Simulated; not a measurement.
# CaWO4: one candidate structure, part 3 of 3

Aim: relax CaWO4 from this start, structure listed in a database for this formula (C2/c, No. 15), and see where it ends.

DFT PBE, scalar-relativistic, plane waves, PAW.

### 4 The relaxation

The input, input.yaml:

```yaml
crystal:
  lattice:
    - [-2.6543983752, 2.6543983752, 5.7521687093]
    - [2.6543983752, -2.6543983752, 5.7521687093]
    - [2.6543983752, 2.6543983752, -5.7521687093]
  atoms:
    - { symbol: Ca, position: [0.5, 0.5, 0.0] }
    - { symbol: Ca, position: [0.25, 0.75, 0.5] }
    - { symbol: W, position: [0.0, 0.0, 0.0] }
    - { symbol: W, position: [0.75, 0.25, 0.5] }
    - { symbol: O, position: [0.5153834656, 0.9220185629, 0.1093913076] }
    - { symbol: O, position: [0.8126272553, 0.405992158, 0.8906086924] }
    - { symbol: O, position: [0.2346165344, 0.3279814371, 0.3906086924] }
    - { symbol: O, position: [0.9373727447, 0.844007842, 0.6093913076] }
    - { symbol: O, position: [0.6720185629, 0.0626272553, 0.9066350974] }
    - { symbol: O, position: [0.155992158, 0.7653834656, 0.0933649026] }
    - { symbol: O, position: [0.0779814371, 0.1873727447, 0.5933649026] }
    - { symbol: O, position: [0.594007842, 0.4846165344, 0.4066350974] }
basis:
  ecutwfc: 420
kpoints:
  mp_grid: { grid: [6, 6, 6] }
hamiltonian:
  xc: pbe
scf:
  occupations: { method: gaussian, width: 0.02 }
output:
  forces: true
  stress: true
  eigenvalues: true
relax:
  adjacent_minimum: "off"
  f_tol: 0.01
  max_steps: 80
  cell: { stress_tol: 0.05 }
```

Command:

```console
> dft run input.yaml --threads 1 --pin off --max-ram 2560MiB --backend cpu --events-out ev --progress --plain --runs-dir out
```

Standard output:

```text
Warning: RAYON_NUM_THREADS=1 ignored (pool sized by the plan → 1); use --threads N
Engine: dft, aarch64-unknown-linux-gnu
Pseudopotentials: kind: paw
Pseudopotential: Ca, paw, valence charge 10, recommended cutoff 420 eV (normal), Ca.paw
Pseudopotential: W, paw, valence charge 14, recommended cutoff 420 eV (normal), W.paw
Pseudopotential: O, paw, valence charge 6, recommended cutoff 420 eV (normal), O.paw
Functional definition: PBE
  parameter kappa = 0.804
  parameter beta = 0.06672455060314922
  exchange = pbe_x(kappa = kappa, mu = beta*pi^2/3)
  correlation = pbe_c(beta = beta)
Crystal: 12 atoms, lattice volume = 162.115 Å³
Basis set: ecut = 420 eV, 3171 PW (Γ), exchange–correlation on 96×96×96 points (8 copies of the dense FFT grid, shifted against one another)
Bands: 60, of which v1, the nominal top of the filled ones, is band 48 counted from 1 (47 counted from 0)
Symmetry: 8 space group operations
Space group: I41/a (ITA 88), of the structure as read, at distance tolerance 5.5e-5 Å
k-points: 36 of 216
Non-local potential: Ca, projectors of the file, l = 0: 3, l = 1: 2, l = 2: 2
Non-local potential: W, projectors of the file, l = 0: 3, l = 1: 2, l = 2: 2, l = 3: 1
Non-local potential: O, projectors of the file, l = 0: 2, l = 1: 2, l = 2: 1
PAW form: soft (Blöchl's): semilocal exchange-correlation on the pseudo side does not see the compensation charge
PAW one-centre angular grid: Ca, 110 points (default); XC on 64 Gauss nodes
PAW one-centre angular grid: W, 590 points (default); XC on 64 Gauss nodes
PAW one-centre angular grid: O, 110 points (default); XC on 64 Gauss nodes
Initial density: superposition of atomic densities (neutral atoms: chi_scale 0, normalization atom), corrected by the library's trained network
Initial wavefunctions: pseudopotential atomic-orbital guess
Functional: x = pbe(κ = 0.804, μ = 0.2195149727645171), c = pbe(β = 0.06672455060314922)
SCF iter   1: F=—  HF=-28955.040349 eV  |F-HF|=—  |Δ(HF+E_count)|=         —  Δρ=1.11e-3  dr2=9.69e-4  ethr=1.77e-3  ⟨swp⟩=7.8  Hψ=9937  notcnv=0  defer=2
preconditioner: auto → Resta (q_TF=auto, 2.500 Å⁻¹)  ε∞=4.4  [insulator: Δε(μ)=4.121 eV  Ē_g=13.807 eV  σ=0.020 eV  W_gap=1.00  n_scr=36 (ndim 8)  ℏωp=25.4 eV  f_vac=0.044  D(μ)=0.00/eV (n_scr^D=0)  ε∞_Penn≈4.4]
SCF iter   2: F=—  HF=-28955.041562 eV  |F-HF|=—  |Δ(HF+E_count)|=   1.21e-3  Δρ=6.07e-4  dr2=1.95e-4  ethr=1.01e-6  ⟨swp⟩=2.1  Hψ=4228  notcnv=0  defer=252
SCF iter   3: F=—  HF=-28955.042171 eV  |F-HF|=—  |Δ(HF+E_count)|=   6.09e-4  Δρ=2.70e-4  dr2=8.22e-5  ethr=2.03e-7  ⟨swp⟩=2.0  Hψ=3024  notcnv=0  defer=252
SCF iter   4: F=—  HF=-28955.042023 eV  |F-HF|=—  |Δ(HF+E_count)|=   1.48e-4  Δρ=6.40e-5  dr2=3.99e-6  ethr=8.57e-8  ⟨swp⟩=2.1  Hψ=2739  notcnv=0  defer=252
SCF iter   5: F=—  HF=-28955.042028 eV  |F-HF|=—  |Δ(HF+E_count)|=   4.91e-6  Δρ=1.40e-5  dr2=3.22e-7  ethr=4.15e-9  ⟨swp⟩=3.0  Hψ=3675  notcnv=0  defer=252
SCF iter   6: F=-28955.042028 eV  HF=-28955.042028 eV  |F-HF|=6.18e-8  |Δ(HF+E_count)|=   2.90e-7  Δρ=5.38e-6  dr2=4.42e-8  ethr=1.04e-10  ⟨swp⟩=11.2  Hψ=10170  notcnv=0
SCF 1 converged in 6 iterations: F = -28955.042028 eV  dr2 = 4.42e-8
relax step   1: F+E_penalty+E_count = -28955.04202797 eV  Δ(F+E_penalty+E_count) = +0.000e0 eV  max|allowed force component| = 9.520e-2 eV/Å  Δτ_max = 0.0000 Å  P = -0.443 GPa  Ω = 162.115 Å³  (6 SCF iters, dr2 threshold 1.00e-7 eV, accepted)
Crystal: 12 atoms, lattice volume = 162.178 Å³
Initial density: handed on by an earlier stage of this run
Initial wavefunctions: those handed on with the density
iter 1 solved again at ethr=8.89e-7 eV; its pass at ethr=3.10e-3 eV (dr2=8.53e-4 eV) is discarded
SCF iter   1: F=—  HF=-28955.044316 eV  |F-HF|=—  |Δ(HF+E_count)|=         —  Δρ=6.72e-4  dr2=9.20e-4  ethr=8.89e-7  ⟨swp⟩=2.8  Hψ=8983  notcnv=0
preconditioner: auto → Resta (q_TF=auto, 2.500 Å⁻¹)  ε∞=4.4  [insulator: Δε(μ)=4.122 eV  Ē_g=13.818 eV  σ=0.020 eV  W_gap=1.00  n_scr=36 (ndim 8)  ℏωp=25.4 eV  f_vac=0.044  D(μ)=0.00/eV (n_scr^D=0)  ε∞_Penn≈4.4]
SCF iter   2: F=—  HF=-28955.044105 eV  |F-HF|=—  |Δ(HF+E_count)|=   2.11e-4  Δρ=3.69e-4  dr2=2.33e-4  ethr=8.89e-7  ⟨swp⟩=2.0  Hψ=3207  notcnv=0
SCF iter   3: F=—  HF=-28955.043856 eV  |F-HF|=—  |Δ(HF+E_count)|=   2.50e-4  Δρ=1.98e-4  dr2=6.56e-5  ethr=2.42e-7  ⟨swp⟩=2.0  Hψ=3255  notcnv=0
SCF iter   4: F=—  HF=-28955.043845 eV  |F-HF|=—  |Δ(HF+E_count)|=   1.11e-5  Δρ=5.58e-5  dr2=6.14e-6  ethr=6.84e-8  ⟨swp⟩=2.0  Hψ=3018  notcnv=0
SCF iter   5: F=-28955.043845 eV  HF=-28955.043844 eV  |F-HF|=1.91e-7  |Δ(HF+E_count)|=   1.05e-7  Δρ=1.44e-5  dr2=3.42e-7  ethr=8.54e-10  ⟨swp⟩=6.5  Hψ=10232  notcnv=0
SCF 2 converged in 5 iterations: F = -28955.043845 eV  dr2 = 3.42e-7
relax step   2: F+E_penalty+E_count = -28955.04384462 eV  Δ(F+E_penalty+E_count) = -1.817e-3 eV  max|allowed force component| = 9.512e-3 eV/Å  Δτ_max = 0.0081 Å  P = -0.021 GPa  Ω = 162.178 Å³  energy of the carried Pulay correction = -2.298e-4 eV  (5 SCF iters, dr2 threshold 8.20e-7 eV, accepted)
Crystal: 12 atoms, lattice volume = 162.167 Å³
iter 1 solved again at ethr=2.37e-7 eV; its pass at ethr=3.10e-3 eV (dr2=2.27e-4 eV) is discarded
SCF iter   1: F=—  HF=-28955.044552 eV  |F-HF|=—  |Δ(HF+E_count)|=         —  Δρ=4.60e-4  dr2=2.71e-4  ethr=2.37e-7  ⟨swp⟩=2.2  Hψ=8870  notcnv=0
preconditioner: auto → Resta (q_TF=auto, 2.500 Å⁻¹)  ε∞=4.4  [insulator: Δε(μ)=4.126 eV  Ē_g=13.825 eV  σ=0.020 eV  W_gap=1.00  n_scr=36 (ndim 8)  ℏωp=25.4 eV  f_vac=0.044  D(μ)=0.00/eV (n_scr^D=0)  ε∞_Penn≈4.4]
SCF iter   2: F=—  HF=-28955.044525 eV  |F-HF|=—  |Δ(HF+E_count)|=   2.78e-5  Δρ=2.72e-4  dr2=9.46e-5  ethr=2.37e-7  ⟨swp⟩=1.0  Hψ=2160  notcnv=0
SCF iter   3: F=—  HF=-28955.044510 eV  |F-HF|=—  |Δ(HF+E_count)|=   1.42e-5  Δρ=8.02e-5  dr2=9.57e-6  ethr=9.85e-8  ⟨swp⟩=2.9  Hψ=3782  notcnv=0
SCF iter   4: F=—  HF=-28955.044307 eV  |F-HF|=—  |Δ(HF+E_count)|=   2.03e-4  Δρ=2.52e-5  dr2=9.11e-7  ethr=9.97e-9  ⟨swp⟩=2.0  Hψ=3086  notcnv=0
SCF iter   5: F=-28955.044308 eV  HF=-28955.044308 eV  |F-HF|=9.17e-8  |Δ(HF+E_count)|=   2.59e-7  Δρ=9.08e-6  dr2=7.28e-8  ethr=9.08e-11  ⟨swp⟩=5.6  Hψ=10002  notcnv=0
SCF 3 converged in 5 iterations: F = -28955.044308 eV  dr2 = 7.28e-8
relax step   3: F+E_penalty+E_count = -28955.04430768 eV  Δ(F+E_penalty+E_count) = -4.631e-4 eV  max|allowed force component| = 1.176e-2 eV/Å  Δτ_max = 0.0048 Å  P = +0.026 GPa  Ω = 162.167 Å³  energy of the carried Pulay correction = -1.898e-4 eV  (5 SCF iters, dr2 threshold 8.72e-8 eV, accepted)
Crystal: 12 atoms, lattice volume = 162.082 Å³
iter 1 solved again at ethr=4.28e-8 eV; its pass at ethr=3.10e-3 eV (dr2=4.11e-5 eV) is discarded
SCF iter   1: F=—  HF=-28955.044841 eV  |F-HF|=—  |Δ(HF+E_count)|=         —  Δρ=1.17e-4  dr2=4.34e-5  ethr=4.28e-8  ⟨swp⟩=2.5  Hψ=8123  notcnv=0
preconditioner: auto → Resta (q_TF=auto, 2.500 Å⁻¹)  ε∞=4.4  [insulator: Δε(μ)=4.123 eV  Ē_g=13.825 eV  σ=0.020 eV  W_gap=1.00  n_scr=36 (ndim 8)  ℏωp=25.4 eV  f_vac=0.044  D(μ)=0.00/eV (n_scr^D=0)  ε∞_Penn≈4.4]
SCF iter   2: F=—  HF=-28955.044848 eV  |F-HF|=—  |Δ(HF+E_count)|=   6.23e-6  Δρ=6.74e-5  dr2=8.80e-6  ethr=4.28e-8  ⟨swp⟩=2.6  Hψ=3053  notcnv=0
SCF iter   3: F=—  HF=-28955.044835 eV  |F-HF|=—  |Δ(HF+E_count)|=   1.26e-5  Δρ=4.20e-5  dr2=3.67e-6  ethr=9.17e-9  ⟨swp⟩=2.0  Hψ=3024  notcnv=0
SCF iter   4: F=—  HF=-28955.044634 eV  |F-HF|=—  |Δ(HF+E_count)|=   2.01e-4  Δρ=9.69e-6  dr2=1.93e-7  ethr=3.83e-9  ⟨swp⟩=2.9  Hψ=3407  notcnv=0
SCF iter   5: F=—  HF=-28955.044634 eV  |F-HF|=—  |Δ(HF+E_count)|=   1.34e-8  Δρ=2.52e-6  dr2=9.21e-9  ethr=2.01e-10  ⟨swp⟩=2.6  Hψ=3625  notcnv=0
SCF iter   6: F=-28955.044634 eV  HF=-28955.044634 eV  |F-HF|=4.47e-10  |Δ(HF+E_count)|=   6.96e-9  Δρ=4.32e-7  dr2=2.75e-10  ethr=9.00e-12  ⟨swp⟩=7.6  Hψ=8932  notcnv=0
SCF 4 converged in 6 iterations: F = -28955.044634 eV  dr2 = 2.75e-10
relax step   4: F+E_penalty+E_count = -28955.04463424 eV  Δ(F+E_penalty+E_count) = -3.266e-4 eV  max|allowed force component| = 1.350e-3 eV/Å  Δτ_max = 0.0013 Å  P = +0.031 GPa  Ω = 162.082 Å³  energy of the carried Pulay correction = +1.213e-4 eV  (6 SCF iters, dr2 threshold 8.64e-9 eV, accepted)
Initial wavefunctions: pseudopotential atomic-orbital guess (no wavefunctions were taken with the density)
iter 1 solved again at ethr=1.74e-8 eV; its pass at ethr=3.10e-3 eV (dr2=1.67e-5 eV) is discarded
SCF iter   1: F=—  HF=-28955.044752 eV  |F-HF|=—  |Δ(HF+E_count)|=         —  Δρ=3.19e-5  dr2=5.33e-8  ethr=1.74e-8  ⟨swp⟩=4.3  Hψ=17101  notcnv=0
preconditioner: auto → Resta (q_TF=auto, 2.500 Å⁻¹)  ε∞=4.4  [insulator: Δε(μ)=4.122 eV  Ē_g=13.824 eV  σ=0.020 eV  W_gap=1.00  n_scr=36 (ndim 8)  ℏωp=25.4 eV  f_vac=0.044  D(μ)=0.00/eV (n_scr^D=0)  ε∞_Penn≈4.4]
SCF iter   2: F=—  HF=-28955.044571 eV  |F-HF|=—  |Δ(HF+E_count)|=   1.81e-4  Δρ=1.62e-5  dr2=1.39e-8  ethr=5.55e-11  ⟨swp⟩=2.2  Hψ=3285  notcnv=0
SCF iter   3: F=—  HF=-28955.044578 eV  |F-HF|=—  |Δ(HF+E_count)|=   7.01e-6  Δρ=9.68e-7  dr2=1.46e-9  ethr=1.45e-11  ⟨swp⟩=2.0  Hψ=3312  notcnv=0
SCF iter   4: F=-28955.044578 eV  HF=-28955.044578 eV  |F-HF|=2.07e-10  |Δ(HF+E_count)|=  3.97e-10  Δρ=2.38e-7  dr2=4.70e-11  ethr=1.00e-12  ⟨swp⟩=5.6  Hψ=9106  notcnv=0
SCF 5 converged in 4 iterations: F = -28955.044578 eV  dr2 = 4.70e-11
relax step   5: F+E_penalty+E_count = -28955.04457790 eV  Δ(F+E_penalty+E_count) = +5.634e-5 eV  max|allowed force component| = 1.353e-3 eV/Å  Δτ_max = 0.0000 Å  P = +0.030 GPa  Ω = 162.082 Å³  stress off target by 3.12e-2 GPa  SCF on the basis re-selected at this cell (its energy is not comparable with the rows above)  (4 SCF iters)
basis re-selected at this cell: Δ(F+E_penalty+E_count) = +5.634e-5 eV, ΔP = -0.001 GPa vs the last step (what re-selecting the basis moved, of the pressure what is left beyond the Pulay correction that the steps carried, after the strain that the cell walked since its last selection, with what the two solves' SCF thresholds leave and, on support functions, any second-order correction that the steps lacked; it is no measure of the basis error at this ecutwfc). This SCF's stress stands 3.12e-2 GPa from its target on what of the cell is left free (relax.cell.stress_tol is 5.00e-2 GPa) and its largest allowed force component is 1.35e-3 eV/Å (relax.f_tol is 1.00e-2 eV/Å): within both
SCF converged after 4 iterations
Free energy (F): -28955.044578 eV
Harris-Foulkes:  -28955.044578 eV  (|F-HF|=2.07e-10)
Internal energy: -28955.044578 eV  (E = F + TS)
E sigma→0 (E₀):  -28955.044578 eV
Fermi energy:    8.895832 eV
--- Per-component energies (eV) ---
  E_band       = -838.564849
  E_kinetic    = 2847.149833
  E_local      = -6540.656503  (includes V_loc(G=0)·N_el)
  E_nonlocal   = 509.122984
  E_hartree    = 2288.124805
  E_xc         = -1396.051570
  E_vxc        = -1568.883148  (∫ρ·V_xc dr)
  E_paw        = -20104.129505  (= ΣΔE_a)
  E_vpaw       = -661.567012  (= ΣTr[D̂ρ^β])
  E_aug_tail   = 0.019604  (compensation charges beyond the density's cutoff)
  E_ewald      = -6558.624225
  E_smearing   = -0.000000  (= −TS)
  E_closure    = 0.000000  (closes the sum)
  Σ components = -28955.044578   (vs F -28955.044578, Δ=0.00e0)
--- Forces (eV/Å), atoms counted from 1 ---
  atom   1  Ca    -0.00000000     0.00000000    -0.00000000
  atom   2  Ca     0.00000000     0.00000000     0.00000000
  atom   3  W     -0.00000000     0.00000000     0.00000000
  atom   4  W      0.00000000    -0.00000000    -0.00000000
  atom   5  O      0.00095119    -0.00135344     0.00067084
  atom   6  O     -0.00095119     0.00135344     0.00067084
  atom   7  O     -0.00095119     0.00135344    -0.00067084
  atom   8  O      0.00095119    -0.00135344    -0.00067084
  atom   9  O      0.00135344     0.00095119     0.00067084
  atom  10  O     -0.00135344    -0.00095119     0.00067084
  atom  11  O     -0.00135344    -0.00095119    -0.00067084
  atom  12  O      0.00135344     0.00095119    -0.00067084
  max |Σ_I F_I| component: 3.90e-18 eV/Å
--- Stress (GPa, compression-positive) ---
        0.031169      -0.000000       0.000000
        0.000000       0.031169       0.000000
        0.000000      -0.000000       0.027066
  P = ⅓ Tr σ = 0.0298 GPa (0.298 kbar)
--- Band table (eV; the first three rows and the last of 36) ---
  k-point 0: bands = ["-66.6960", "-66.6954", "-31.1255", "-31.1177", "-31.1177", "-31.1119", "-31.1119", "-31.1024", "-30.9652", "-30.9525", "-12.2054", "-12.0889", "-12.0889", "-12.0838", "-12.0838", "-11.9452", "-10.3382", "-9.3713", "-9.2406", "-9.1693", "-9.1280", "-9.1280", "-9.0080", "-9.0080", "2.3888", "2.6963", "2.7342", "2.7342", "2.8319", "3.1304", "3.3768", "3.8571", "3.8571", "3.8947", "3.9479", "4.2040", "5.0278", "5.0278", "5.2493", "5.5946", "5.7146", "5.7146", "5.7532", "5.7532", "6.1733", "6.5250", "6.8349", "6.8349", "10.9567", "11.4251", "11.6585", "11.6857", "12.6564", "12.9472", "12.9472", "13.3752", "13.3752", "13.4002", "13.8636", "14.2543"]
  k-point 1: bands = ["-66.6960", "-66.6955", "-31.1253", "-31.1185", "-31.1175", "-31.1140", "-31.1111", "-31.1027", "-30.9626", "-30.9530", "-12.2090", "-12.1113", "-12.1096", "-12.0941", "-12.0637", "-11.9435", "-10.1781", "-9.4381", "-9.2246", "-9.1986", "-9.1925", "-9.0750", "-9.0514", "-9.0107", "2.4364", "2.5181", "2.7244", "2.9289", "3.0428", "3.2304", "3.3796", "3.7189", "3.7489", "3.8282", "3.9555", "4.2836", "4.8713", "5.0929", "5.1743", "5.5778", "5.7211", "5.7658", "5.8077", "5.8403", "6.2701", "6.4588", "6.5944", "6.7570", "11.0505", "11.4859", "11.5819", "11.7740", "12.7966", "12.8677", "13.1371", "13.2040", "13.3445", "13.5775", "14.1150", "14.3367"]
  k-point 2: bands = ["-66.6959", "-66.6956", "-31.1245", "-31.1206", "-31.1164", "-31.1160", "-31.1089", "-31.1041", "-30.9593", "-30.9554", "-12.2049", "-12.1491", "-12.1259", "-12.0958", "-12.0210", "-11.9507", "-9.8854", "-9.6214", "-9.3647", "-9.2030", "-9.1974", "-9.0802", "-9.0176", "-9.0140", "2.4820", "2.6594", "2.7109", "2.9684", "3.1054", "3.2509", "3.5497", "3.7189", "3.7487", "3.7963", "3.9545", "4.2641", "4.9653", "5.0655", "5.0917", "5.4512", "5.6588", "5.7640", "5.8563", "6.0333", "6.1056", "6.3344", "6.4580", "6.5851", "11.1478", "11.3526", "11.6289", "11.7995", "12.5829", "12.8606", "13.1641", "13.4199", "13.6604", "13.8521", "14.2241", "14.4237"]
  k-point 35: bands = ["-66.6957", "-66.6957", "-31.1213", "-31.1213", "-31.1150", "-31.1150", "-31.1082", "-31.1082", "-30.9577", "-30.9577", "-12.1799", "-12.1799", "-12.1113", "-12.1113", "-11.9853", "-11.9853", "-9.8017", "-9.8017", "-9.2355", "-9.2355", "-9.1765", "-9.1765", "-8.9681", "-8.9681", "2.5028", "2.5028", "2.9499", "2.9499", "3.1208", "3.1208", "3.5268", "3.5268", "3.5642", "3.5642", "4.4982", "4.4982", "4.8632", "4.8632", "4.8894", "4.8894", "5.4375", "5.4375", "6.3700", "6.3700", "6.4638", "6.4638", "6.7695", "6.7695", "11.1306", "11.1306", "11.4393", "11.4393", "12.7465", "12.7465", "13.6794", "13.6794", "13.9591", "13.9591", "14.1792", "14.1792"]
--- Relaxed structure (4 steps of the walk, 4 accepted, 1 SCFs on fresh bases) ---
  F+E_penalty+E_count = -28955.04457790 eV   max|allowed force component| = 1.353e-3 eV/Å   (the final SCF, on the basis selected at the relaxed cell)
  cell:  # Å, volume = 162.0820 Å³
    - [-2.6521556068154424, 2.6521556068154424, 5.760721617523206]
    - [2.6521556068154424, -2.6521556068154424, 5.760721617523206]
    - [2.6521556068154424, 2.6521556068154424, -5.760721617523206]
  atoms:
    - { symbol: Ca, position: [0.5000000000000001, 0.5000000000000001, 6.807582605881195e-21] }
    - { symbol: Ca, position: [0.25, 0.7500000000000002, 0.5000000000000001] }
    - { symbol: W, position: [4.776441070198382e-21, 2.519918888784304e-20, 6.80758260588123e-21] }
    - { symbol: W, position: [0.7500000000000002, 0.25, 0.5000000000000001] }
    - { symbol: O, position: [0.5157958329783929, 0.9223029127524431, 0.1085028832262254] }
    - { symbol: O, position: [0.8138000295262179, 0.4072929497521677, 0.8914971167737746] }
    - { symbol: O, position: [0.23420416702160696, 0.3276970872475567, 0.39149711677377463] }
    - { symbol: O, position: [0.936199970473782, 0.8427070502478323, 0.6085028832262256] }
    - { symbol: O, position: [0.6723029127524434, 0.0638000295262179, 0.9065070797740504] }
    - { symbol: O, position: [0.15729294975216762, 0.7657958329783932, 0.09349292022594974] }
    - { symbol: O, position: [0.07769708724755675, 0.1861999704737822, 0.5934929202259498] }
    - { symbol: O, position: [0.5927070502478324, 0.48420416702160696, 0.4065070797740503] }
```

Run time: 83 s. Hardware: 1 thread of Arm Neoverse V2, shared host; peak memory 0.6 GiB.

Relaxation path:

| step | energy from step 1 (eV/cell) | largest force component (eV/Å) | pressure (GPa) | volume (Å³) |
| --- | --- | --- | --- | --- |
| 1 | 0.0000 | 0.0952 | -0.44 | 162.12 |
| 2 | -0.0018 | 0.0095 | -0.02 | 162.18 |
| 3 | -0.0023 | 0.0118 | 0.03 | 162.17 |
| 4 | -0.0026 | 0.0014 | 0.03 | 162.08 |
| 5 | -0.0026 | 0.0014 | 0.03 | 162.08 |

Step 1 is the start. Step 5 repeats the geometry before it on a plane-wave basis chosen anew for that cell, so its energy need not be comparable with the rows above.

Lengths and angles in the start's conventional setting:

|  | before | after | change |
| --- | --- | --- | --- |
| a (Å) | 5.309 | 5.304 | -0.1 % |
| b (Å) | 5.309 | 5.304 | -0.1 % |
| c (Å) | 11.504 | 11.521 | +0.1 % |
| volume (Å³/atom) | 13.51 | 13.51 | 0.0 % |
| shortest distance (Å) | 1.803 | 1.801 | -0.1 % |
| space group (0.01 Å) | I4_1/a | I4_1/a | same |

The run keeps the 8 symmetry operations of the start, so it could not have lowered the symmetry.

### 5 Results

The summary covers parts 1 to 3. Changes of volume or cell count from the first structure of part 1.

Formation energies count from the elements, computed with the same settings in runs not shown here.

| quantity | value |
| --- | --- |
| cell (conventional) | a = 5.304 Å, b = 5.304 Å, c = 11.521 Å, α = 90.00°, β = 90.00°, γ = 90.00° |
| space group | I4_1/a (No. 88) |
| volume | 13.51 Å³/atom |
| gap on the mesh | 4.12 eV |
| formation energy from the elements | -2.660 eV/atom |

**Reading.** The structure ended in another space group than at the start: C2/c to I4_1/a. With -2.66 eV/atom it lies under the elements, which doesn't yet make it stable against other compounds of them. These runs have no spin-orbit coupling; with W it would split and shift bands.

The gaps are Kohn-Sham values of a semilocal functional, not quasiparticle or optical gaps. Such gaps usually fall short of the measured ones.
